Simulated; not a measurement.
# Zr3Si2: a closer look at a trial structure

The task, for Zr3Si2: see whether it has a gap, which orbitals make up the states near it and how charge is shared, tighten the relaxation and compute its phonons.

Computed with an electronic-structure code (DFT PBE, scalar-relativistic, plane waves, PAW, unless a step's input says otherwise).

1 further run of the same task is left out (set aside as unsound or not needed).

**1. Starting point**

It takes space group P4/mbm (No. 127, tetragonal). The conventional cell has a = 7.121 Å, b = 7.121 Å, c = 3.695 Å, α = 90.00°, β = 90.00°, γ = 90.00°. Zr (site symmetry m2m) has 6 Si at 2.76 to 2.83 Å as nearest neighbours. Zr (site symmetry 4/m) has 4 Si at 2.83 Å and 8 Zr at 3.22 Å as nearest neighbours. Si (site symmetry m2m) is surrounded by 1 Si at 2.47 Å and 8 Zr at 2.76 to 2.83 Å.

Coordinates:

```cif
data_structure
_symmetry_space_group_name_H-M 'P 1'
_symmetry_Int_Tables_number 1
_cell_length_a 7.1215
_cell_length_b 7.1215
_cell_length_c 3.6949
_cell_angle_alpha 90.000
_cell_angle_beta 90.000
_cell_angle_gamma 90.000
_cell_volume 187.39
loop_
_atom_site_label
_atom_site_type_symbol
_atom_site_fract_x
_atom_site_fract_y
_atom_site_fract_z
_atom_site_occupancy
Zr1 Zr 0.67413 0.17413 0.50000 1
Zr2 Zr 0.32587 0.82587 0.50000 1
Zr3 Zr 0.82587 0.67413 0.50000 1
Zr4 Zr 0.17413 0.32587 0.50000 1
Zr5 Zr 0.50000 0.50000 0.00000 1
Zr6 Zr 0.00000 0.00000 0.00000 1
Si1 Si 0.12241 0.62241 0.00000 1
Si2 Si 0.87759 0.37759 0.00000 1
Si3 Si 0.37759 0.12241 0.00000 1
Si4 Si 0.62241 0.87759 0.00000 1
```

At a tolerance of 0.05 Å it has space group P4/mbm (No. 127); it has 18.74 Å³/atom, an uncorrected energy of -0.90 eV/atom over the elements.

**2. Static run: bands, density of states and charges**

Input file input.yaml:

```yaml
crystal:
  lattice:
    - [7.1214626794, 0.0, 0.0]
    - [0.0, 7.1214626794, 0.0]
    - [0.0, 0.0, 3.6948510983]
  atoms:
    - { symbol: Zr, position: [0.6741309717, 0.1741309717, 0.5] }
    - { symbol: Zr, position: [0.3258690283, 0.8258690283, 0.5] }
    - { symbol: Zr, position: [0.8258690283, 0.6741309717, 0.5] }
    - { symbol: Zr, position: [0.1741309717, 0.3258690283, 0.5] }
    - { symbol: Zr, position: [0.5, 0.5, 0.0] }
    - { symbol: Zr, position: [0.0, 0.0, 0.0] }
    - { symbol: Si, position: [0.1224061002, 0.6224061002, 0.0] }
    - { symbol: Si, position: [0.8775938998, 0.3775938998, 0.0] }
    - { symbol: Si, position: [0.3775938998, 0.1224061002, 0.0] }
    - { symbol: Si, position: [0.6224061002, 0.8775938998, 0.0] }
basis:
  ecutwfc: 420
kpoints:
  mp_grid: { grid: [6, 6, 10] }
  band_path:
    path:
      - [[0.0, 0.0, 0.0], [0.0, 0.5, 0.0], [0.5, 0.5, 0.0], [0.0, 0.0, 0.0], [0.0, 0.0, 0.5], [0.0, 0.5, 0.5], [0.5, 0.5, 0.5], [0.0, 0.0, 0.5]]
      - [[0.0, 0.5, 0.0], [0.0, 0.5, 0.5]]
      - [[0.5, 0.5, 0.0], [0.5, 0.5, 0.5]]
    npoints: 14
hamiltonian:
  xc: pbe
scf:
  occupations: { method: gaussian, width: 0.1 }
  n_extra_bands: 25
output:
  forces: true
  stress: true
  eigenvalues: true
  populations: true
  dos: { projected: true, de: 0.02, nscf_kmesh: { grid: [8, 8, 12] } }
  bader: true
```

The run is started by

```bash
$ dft run input.yaml --threads 1 --pin off --max-ram 2560MiB --backend cpu --events-out ev --progress --plain --runs-dir out
```

Output:

```text
Warning: RAYON_NUM_THREADS=1 ignored (pool sized by the plan → 1); use --threads N
scf.n_extra_bands = 25 over 44 filled bands (N_el = 88.0): the run solves 69 bands
Engine: dft, x86_64-unknown-linux-gnu
Pseudopotentials: kind: paw
Pseudopotential: Zr, paw, valence charge 12, recommended cutoff 420 eV (normal), Zr.paw
Pseudopotential: Si, paw, valence charge 4, recommended cutoff 420 eV (normal), Si.paw
Functional definition: PBE
  parameter kappa = 0.804
  parameter beta = 0.06672455060314922
  exchange = pbe_x(kappa = kappa, mu = beta*pi^2/3)
  correlation = pbe_c(beta = beta)
Crystal: 10 atoms, lattice volume = 187.385 Å³
Basis set: ecut = 420 eV, 3649 PW (Γ), exchange–correlation on 96×96×50 points (8 copies of the dense FFT grid, shifted against one another)
Bands: 69, of which v1, the nominal top of the filled ones, is band 44 counted from 1 (43 counted from 0)
Symmetry: 16 space group operations
Space group: P4/mbm (ITA 127), of the structure as read, at distance tolerance 5.7e-5 Å
k-points: 60 of 360
Non-local potential: Zr, projectors of the file, l = 0: 3, l = 1: 2, l = 2: 2, l = 3: 2
Non-local potential: Si, projectors of the file, l = 0: 2, l = 1: 2, l = 2: 2
PAW form: soft (Blöchl's): semilocal exchange-correlation on the pseudo side does not see the compensation charge
PAW one-centre angular grid: Zr, 590 points (default); XC on 64 Gauss nodes
PAW one-centre angular grid: Si, 110 points (default); XC on 64 Gauss nodes
Initial density: superposition of atomic densities (neutral atoms: chi_scale 0, normalization atom), corrected by the library's trained network
Initial wavefunctions: pseudopotential atomic-orbital guess
Functional: x = pbe(κ = 0.804, μ = 0.2195149727645171), c = pbe(β = 0.06672455060314922)
SCF iter   1: F=—  HF=-27655.236707 eV  |F-HF|=—  |Δ(HF+E_count)|=         —  Δρ=2.59e-3  dr2=1.24e-2  ethr=1.77e-3  ⟨swp⟩=5.0  Hψ=16947  notcnv=0  defer=217
preconditioner: auto → Kerker (q_TF=auto, 2.405 Å⁻¹)  [metal: Δε(μ)=0.020 eV  Ē_g=6.644 eV  σ=0.100 eV  W_gap=0.11  n_scr=38 (ndim 8)  ℏωp=17.2 eV  f_vac=0.000  D(μ)=7.65/eV (n_scr^D=70)]
SCF iter   2: F=—  HF=-27655.235776 eV  |F-HF|=—  |Δ(HF+E_count)|=   9.31e-4  Δρ=1.52e-3  dr2=3.83e-3  ethr=1.41e-5  ⟨swp⟩=1.6  Hψ=4879  notcnv=0  defer=275
SCF iter   3: F=—  HF=-27655.235777 eV  |F-HF|=—  |Δ(HF+E_count)|=   7.96e-7  Δρ=2.49e-4  dr2=1.29e-4  ethr=4.35e-6  ⟨swp⟩=2.2  Hψ=4269  notcnv=0  defer=275
SCF iter   4: F=—  HF=-27655.235760 eV  |F-HF|=—  |Δ(HF+E_count)|=   1.63e-5  Δρ=6.23e-5  dr2=6.04e-6  ethr=1.46e-7  ⟨swp⟩=2.0  Hψ=5216  notcnv=0  defer=275
SCF iter   5: F=—  HF=-27655.235812 eV  |F-HF|=—  |Δ(HF+E_count)|=   5.17e-5  Δρ=1.02e-5  dr2=1.63e-7  ethr=6.87e-9  ⟨swp⟩=2.0  Hψ=4370  notcnv=0  defer=275
SCF iter   6: F=-27655.235812 eV  HF=-27655.235812 eV  |F-HF|=4.12e-9  |Δ(HF+E_count)|=   3.24e-8  Δρ=1.91e-6  dr2=8.17e-9  ethr=1.14e-10  ⟨swp⟩=9.2  Hψ=17531  notcnv=0
SCF 1 converged in 6 iterations: F = -27655.235812 eV  dr2 = 8.17e-9
NSCF: frozen V_eff on 129 k-points
NSCF: frozen V_eff on 105 k-points
SCF converged after 6 iterations
Free energy (F): -27655.235812 eV
Harris-Foulkes:  -27655.235812 eV  (|F-HF|=4.12e-9)
Internal energy: -27655.197650 eV  (E = F + TS)
E sigma→0 (E₀):  -27655.216731 eV
Entropy (-TS):   -0.038161 eV (-3.816 meV/atom)
Fermi energy:    13.292681 eV
--- Per-component energies (eV) ---
  E_band       = -486.582904
  E_kinetic    = 2169.630904
  E_local      = -3957.121447  (includes V_loc(G=0)·N_el)
  E_nonlocal   = 580.609599
  E_hartree    = 1277.583686
  E_xc         = -1198.662011
  E_vxc        = -1343.368197  (∫ρ·V_xc dr)
  E_paw        = -19774.840415  (= ΣΔE_a)
  E_vpaw       = -491.502123  (= ΣTr[D̂ρ^β])
  E_aug_tail   = 0.000175  (compensation charges beyond the density's cutoff)
  E_ewald      = -6752.398141
  E_smearing   = -0.038161  (= −TS)
  E_closure    = -0.000000  (closes the sum)
  Σ components = -27655.235812   (vs F -27655.235812, Δ=0.00e0)
--- Forces (eV/Å), atoms counted from 1 ---
  atom   1  Zr     0.00181448     0.00181448     0.00000000
  atom   2  Zr    -0.00181448    -0.00181448     0.00000000
  atom   3  Zr    -0.00181448     0.00181448     0.00000000
  atom   4  Zr     0.00181448    -0.00181448     0.00000000
  atom   5  Zr     0.00000000     0.00000000     0.00000000
  atom   6  Zr     0.00000000    -0.00000000     0.00000000
  atom   7  Si     0.00318012     0.00318012     0.00000000
  atom   8  Si    -0.00318012    -0.00318012     0.00000000
  atom   9  Si    -0.00318012     0.00318012     0.00000000
  atom  10  Si     0.00318012    -0.00318012     0.00000000
  max |Σ_I F_I| component: 2.78e-17 eV/Å
--- Stress (GPa, compression-positive) ---
        0.005257       0.000000       0.000000
        0.000000       0.005257       0.000000
        0.000000       0.000000      -0.002913
  P = ⅓ Tr σ = 0.0025 GPa (0.025 kbar)
--- Band table (eV; the first three rows and the last of 60) ---
  k-point 0: bands = ["-35.1064", "-35.0651", "-35.0644", "-35.0644", "-34.9464", "-34.9200", "-13.4175", "-13.4175", "-13.3332", "-13.2417", "-13.1885", "-13.1695", "-13.1695", "-13.1440", "-13.1174", "-13.1174", "-13.1170", "-13.0261", "-12.9925", "-12.9925", "-12.9089", "-12.8078", "-12.7667", "-12.7667", "3.2133", "4.5998", "6.4320", "6.4320", "8.7676", "9.7887", "10.0805", "10.0805", "10.1942", "10.7251", "11.1162", "11.1775", "12.1568", "12.1568", "12.1983", "12.7452", "12.7452", "12.7922", "13.0452", "13.2118", "14.1722", "14.3468", "14.5576", "14.5576", "15.0123", "15.4809", "15.6000", "15.6000", "15.7381", "15.9410", "15.9410", "16.6906", "16.7070", "16.7607", "16.7829", "16.7829", "16.8753", "17.6034", "17.6034", "17.7935", "17.7935", "18.7371", "19.4471", "19.4471", "19.4518"]
  k-point 1: bands = ["-35.1034", "-35.0642", "-35.0635", "-35.0635", "-34.9457", "-34.9214", "-13.4023", "-13.4023", "-13.3298", "-13.2544", "-13.2108", "-13.2108", "-13.1854", "-13.1846", "-13.1324", "-13.1135", "-13.1135", "-13.0245", "-12.9657", "-12.9657", "-12.8770", "-12.8271", "-12.7811", "-12.7811", "3.3266", "4.5930", "6.5036", "6.5036", "8.8701", "9.7836", "10.1434", "10.1434", "10.1516", "10.7923", "10.9960", "11.1007", "11.8969", "11.8969", "12.2989", "12.3355", "12.7525", "12.7849", "12.7849", "13.7965", "14.0181", "14.6376", "14.6376", "14.6838", "14.9781", "14.9781", "15.0903", "15.6374", "16.0370", "16.0370", "16.2129", "16.4744", "16.5447", "16.7981", "16.8775", "16.8775", "17.0135", "17.3866", "17.3866", "18.5881", "18.6828", "18.6828", "18.9358", "18.9358", "19.3343"]
  k-point 2: bands = ["-35.0953", "-35.0621", "-35.0614", "-35.0614", "-34.9437", "-34.9255", "-13.3620", "-13.3620", "-13.3210", "-13.2875", "-13.2875", "-13.2805", "-13.2675", "-13.1826", "-13.1725", "-13.1042", "-13.1042", "-13.0205", "-12.9221", "-12.9221", "-12.8759", "-12.8228", "-12.8228", "-12.8195", "3.6476", "4.5680", "6.6969", "6.6969", "9.1690", "9.6848", "9.9999", "10.2701", "10.2701", "10.4799", "10.9406", "10.9772", "11.4901", "11.4901", "12.0767", "12.5745", "12.6912", "12.6912", "12.8892", "13.2308", "14.2643", "14.2643", "14.6308", "14.7155", "14.7155", "15.4177", "15.6287", "15.6287", "15.6454", "15.8769", "15.8814", "16.1834", "16.9019", "17.0826", "17.1154", "17.1154", "17.4170", "18.0181", "18.0181", "18.2225", "18.3434", "18.3434", "19.1737", "20.0600", "20.0600"]
  k-point 59: bands = ["-35.0639", "-35.0639", "-35.0557", "-35.0557", "-34.9387", "-34.9387", "-13.4755", "-13.4755", "-13.3329", "-13.3329", "-13.2741", "-13.2741", "-13.2330", "-13.2330", "-13.0824", "-13.0824", "-13.0698", "-13.0698", "-13.0513", "-13.0513", "-12.8676", "-12.8676", "-12.8077", "-12.8077", "4.8465", "4.8465", "6.6127", "6.6127", "8.9936", "8.9936", "10.2690", "10.2690", "10.5943", "10.5943", "10.6572", "10.6572", "11.7175", "11.7175", "12.0673", "12.0673", "12.5814", "12.5814", "12.6573", "12.6573", "12.6861", "12.6861", "15.1721", "15.1721", "16.6324", "16.6324", "16.6732", "16.6732", "16.7375", "16.7375", "16.9855", "16.9855", "17.0913", "17.0913", "17.1604", "17.1604", "17.5102", "17.5102", "18.5206", "18.5206", "18.5940", "18.5940", "18.6040", "18.6040", "19.9468"]
--- Löwdin populations: 10 sites ---
  site symbol       q [e]
     0     Zr     11.7199
     1     Zr     11.7199
     2     Zr     11.7199
     3     Zr     11.7199
     4     Zr     11.7380
     5     Zr     11.7380
     6     Si      4.2742
     7     Si      4.2742
     8     Si      4.2742
     9     Si      4.2742
  spilling = 0.006225 (of n_electrons = 88.000000)
--- Bader charges: 10 sites ---
  site symbol  charge [e]  shift [e]
     0     Zr      1.0897     0.0000
     1     Zr      1.0897     0.0000
     2     Zr      1.0897     0.0000
     3     Zr      1.0897     0.0000
     4     Zr      0.8162     0.0001
     5     Zr      0.8161     0.0001
     6     Si     -1.4979     0.0001
     7     Si     -1.4977     0.0001
     8     Si     -1.4979     0.0001
     9     Si     -1.4977     0.0001
  estimated error of the sums over rays = 6.9e-4 e
```

Wall time 3.9 min (1 thread of AMD EPYC 7R43 (Zen 3), shared host); peak memory 1.2 GiB.

By site:

```csv
atom,Löwdin electrons,Bader charge (e),Bader volume (Å³)
Zr1,11.72,+1.09,16.4
Zr2,11.72,+1.09,16.4
Zr3,11.72,+1.09,16.4
Zr4,11.72,+1.09,16.4
Zr5,11.74,+0.82,18.3
Zr6,11.74,+0.82,18.3
Si7,4.27,-1.50,21.3
Si8,4.27,-1.50,21.3
Si9,4.27,-1.50,21.3
Si10,4.27,-1.50,21.3
```

The Löwdin counts miss 0.55 of the 88 electrons, which the atomic orbitals do not span, so they are no charges.

From bands.tsv, the levels nearest the Fermi level at the path's corners, in eV from the Fermi level:

```tsv
point	band 41	band 42	band 43	band 44	band 45	band 46	band 47	band 48
Γ	-0.55	-0.50	-0.25	-0.08	0.88	1.05	1.26	1.26
X	-0.29	-0.29	0.39	0.39	0.79	0.79	1.48	1.48
M	-0.27	-0.27	-0.10	-0.10	0.05	0.05	1.25	1.25
Γ	-0.55	-0.50	-0.25	-0.08	0.88	1.05	1.26	1.26
Z	-0.49	-0.17	0.10	0.10	0.32	0.52	0.70	0.70
R	-0.89	-0.89	-0.48	-0.48	0.16	0.16	1.76	1.76
A	-0.71	-0.71	-0.64	-0.64	-0.61	-0.61	1.88	1.88
Z	-0.49	-0.17	0.10	0.10	0.32	0.52	0.70	0.70
X	-0.29	-0.29	0.39	0.39	0.79	0.79	1.48	1.48
R	-0.89	-0.89	-0.48	-0.48	0.16	0.16	1.76	1.76
M	-0.27	-0.27	-0.10	-0.10	0.05	0.05	1.25	1.25
A	-0.71	-0.71	-0.64	-0.64	-0.61	-0.61	1.88	1.88
```

Counts of states by energy window (eV from the Fermi level), total and by projection:

| from | to | total | Zr 5s | Zr 4d | Si 3s | Si 3p |
| --- | --- | --- | --- | --- | --- | --- |
| -8 | -7 | 0.53 | 0.10 | 0.10 | 0.25 | 0.06 |
| -7 | -6 | 3.47 | 0.30 | 0.86 | 1.83 | 0.37 |
| -6 | -5 | 0.00 | 0.00 | 0.00 | 0.00 | 0.00 |
| -5 | -4 | 2.88 | 0.49 | 0.75 | 0.07 | 1.44 |
| -4 | -3 | 4.25 | 0.45 | 1.38 | 0.15 | 2.11 |
| -3 | -2 | 7.68 | 0.40 | 3.14 | 0.14 | 3.76 |
| -2 | -1 | 8.18 | 0.31 | 5.10 | 0.06 | 2.46 |
| -1 | 0 | 8.98 | 0.33 | 7.29 | 0.06 | 0.93 |
| 0 | 1 | 4.13 | 0.13 | 3.36 | 0.03 | 0.34 |
| 1 | 2 | 6.56 | 0.12 | 5.49 | 0.08 | 0.51 |
| 2 | 3 | 7.74 | 0.24 | 6.26 | 0.20 | 0.61 |
| 3 | 4 | 12.33 | 0.45 | 10.00 | 0.36 | 0.95 |
| 4 | 5 | 8.69 | 0.41 | 5.57 | 0.80 | 1.29 |

The solved bands begin to run out at 5.9 eV, so nothing above is shown.

A further 52 or so states lie below the table's range.

(Part 1 of 3 ends here.)
